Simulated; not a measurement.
# TeAu3Cl2: what a guessed cell relaxes into

Aim: relax a trial structure of TeAu3Cl2 and see where it ends.

Method: DFT PBE, scalar-relativistic, plane waves, PAW.

## Step 1: The starting structure

Symmetry: P6/mmm, No. 191, hexagonal system. The conventional cell has a = 6.410 Å, b = 6.410 Å, c = 4.221 Å, α = 90.00°, β = 90.00°, γ = 120.00°. Te (site symmetry 6/mmm) has 6 Cl at 3.70 Å and 12 Au at 3.84 Å and 2 Te at 4.22 Å as nearest neighbours. Au (site symmetry mmm) has 4 Cl at 2.81 Å and 4 Au at 3.20 Å and 4 Te at 3.84 Å as nearest neighbours. Around Cl (site symmetry -6m2) lie 6 Au at 2.81 Å.

Structure file:

```
Te Au Cl
1.0
     6.40989    0.00000    0.00000
    -3.20495    5.55113    0.00000
     0.00000    0.00000    4.22146
Te Au Cl
1 3 2
Direct
  0.00000 0.00000 0.00000
  0.00000 0.50000 0.50000
  0.50000 0.50000 0.50000
  0.50000 0.00000 0.50000
  0.66667 0.33333 0.00000
  0.33333 0.66667 0.00000
```

Recipe of the guess: species swapped into a database cell of YSi2Rh3 (P6/mmm, No. 191), with Te on the Y sites, Cl on the Si sites and Au on the Rh sites. Its size is a rough estimate.

## Step 2: Probe: one point on a coarse mesh

The input, input.yaml:

```yaml
crystal:
  lattice:
    - [6.40989155, 0.0, 0.0]
    - [-3.20494578, 5.55112892, 0.0]
    - [0.0, 0.0, 4.22146043]
  atoms:
    - { symbol: Te, position: [0.0, 0.0, 0.0] }
    - { symbol: Au, position: [0.0, 0.5, 0.5] }
    - { symbol: Au, position: [0.5, 0.5, 0.5] }
    - { symbol: Au, position: [0.5, 0.0, 0.5] }
    - { symbol: Cl, position: [0.66666667, 0.33333333, 0.0] }
    - { symbol: Cl, position: [0.33333333, 0.66666667, 0.0] }
basis:
  ecutwfc: 420
kpoints:
  mp_grid: { grid: [3, 3, 4] }
hamiltonian:
  xc: pbe
scf:
  occupations: { method: gaussian, width: 0.1 }
  lower_state_search: "off"
output:
  forces: true
  stress: true
  eigenvalues: true
```

Run with:

```
dft run input.yaml --threads 1 --pin off --max-ram 2048MiB --backend cpu --events-out ev --progress --plain --runs-dir out
```

Standard output (excerpt; [...] marks lines left out):

```text
[...]
SCF converged after 7 iterations
Free energy (F): -48583.539331 eV
[...]
E sigma→0 (E₀):  -48583.532527 eV
Entropy (-TS):   -0.013609 eV (-2.268 meV/atom)
Fermi energy:    9.304932 eV
[...]
--- Forces (eV/Å), atoms counted from 1 ---
  atom   1  Te     0.00000000     0.00000000    -0.00000000
  atom   2  Au     0.00000000    -0.00000000    -0.00000000
  atom   3  Au     0.00000000    -0.00000000     0.00000000
  atom   4  Au    -0.00000000    -0.00000000     0.00000000
  atom   5  Cl     0.00000000     0.00000000    -0.00000000
  atom   6  Cl    -0.00000000    -0.00000000     0.00000000
[...]
--- Stress (GPa, compression-positive) ---
       -3.172983      -0.000000      -0.000000
       -0.000000      -3.172983      -0.000000
       -0.000000      -0.000000      -3.298970
  P = ⅓ Tr σ = -3.2150 GPa (-32.150 kbar)
--- Band table (eV; the first three rows and the last of 9) ---
[...]
```

Run time: 4.5 s. Hardware: 1 thread of Arm Neoverse V1, shared host; peak memory 0.41 GiB.

Read-out: pressure -3.2 GPa, largest force 0.00 eV/Å, gap on this mesh none (metal). The relaxation goes to the converged mesh at once.

## Step 3: Spin check on a coarse mesh

Changes to input.yaml since step 2:

```diff
@@ -7,5 +7,5 @@
     - { symbol: Te, position: [0.0, 0.0, 0.0] }
-    - { symbol: Au, position: [0.0, 0.5, 0.5] }
-    - { symbol: Au, position: [0.5, 0.5, 0.5] }
-    - { symbol: Au, position: [0.5, 0.0, 0.5] }
+    - { symbol: Au, position: [0.0, 0.5, 0.5], spin: 1.0 }
+    - { symbol: Au, position: [0.5, 0.5, 0.5], spin: 1.0 }
+    - { symbol: Au, position: [0.5, 0.0, 0.5], spin: 1.0 }
     - { symbol: Cl, position: [0.66666667, 0.33333333, 0.0] }
@@ -25 +25,4 @@
   eigenvalues: true
+  populations: true
+magnetization:
+  spin_polarized: true
```

Run with:

```
dft run input.yaml --threads 1 --pin off --max-ram 2048MiB --backend cpu --events-out ev --progress --plain --runs-dir out
```

Standard output (excerpt; [...] marks lines left out):

```text
[...]
SCF converged after 19 iterations
Magnetization: 0.0000 μB (43.5000 up, 43.5000 down)
Absolute magnetization: 0.0000 μB (∫|ρ↑−ρ↓|, with the PAW one-centre terms)
Spin contamination: 0.0000 ħ² per cell (⟨S²⟩ above its minimum at these occupations)
[...]
       -0.000000      -0.000000      -3.298909
  P = ⅓ Tr σ = -3.2150 GPa (-32.150 kbar)
--- Band table (eV; the first three rows and the last of 18) ---
[...]
--- Löwdin populations: 6 sites ---
  site symbol       q [e]    m [muB]
     0     Te     16.2387     0.0000
     1     Au     18.5790    -0.0000
     2     Au     18.5790    -0.0000
     3     Au     18.5790    -0.0000
     4     Cl      7.3433     0.0000
     5     Cl      7.3433     0.0000
  spilling = 0.003879 (of n_electrons = 87.000000)
```

It took 22 s on 1 thread of Arm Neoverse V1, shared host; peak memory 0.47 GiB.

Site by site:

```csv
atom,Löwdin electrons
Te1,16.24
Au2,18.58
Au3,18.58
Au4,18.58
Cl5,7.34
Cl6,7.34
```

The Löwdin counts miss 0.34 of the 87 electrons, which the atomic orbitals do not span, so they are no charges.

The same cell is solved with trial moments on Au. The largest site moment that stays is 0.00 μB and the cell's total 0.00 μB. The workflow keeps spin only above 0.25 μB on a site, so the next run goes without spin.

(Part 1 of 3 ends here.)
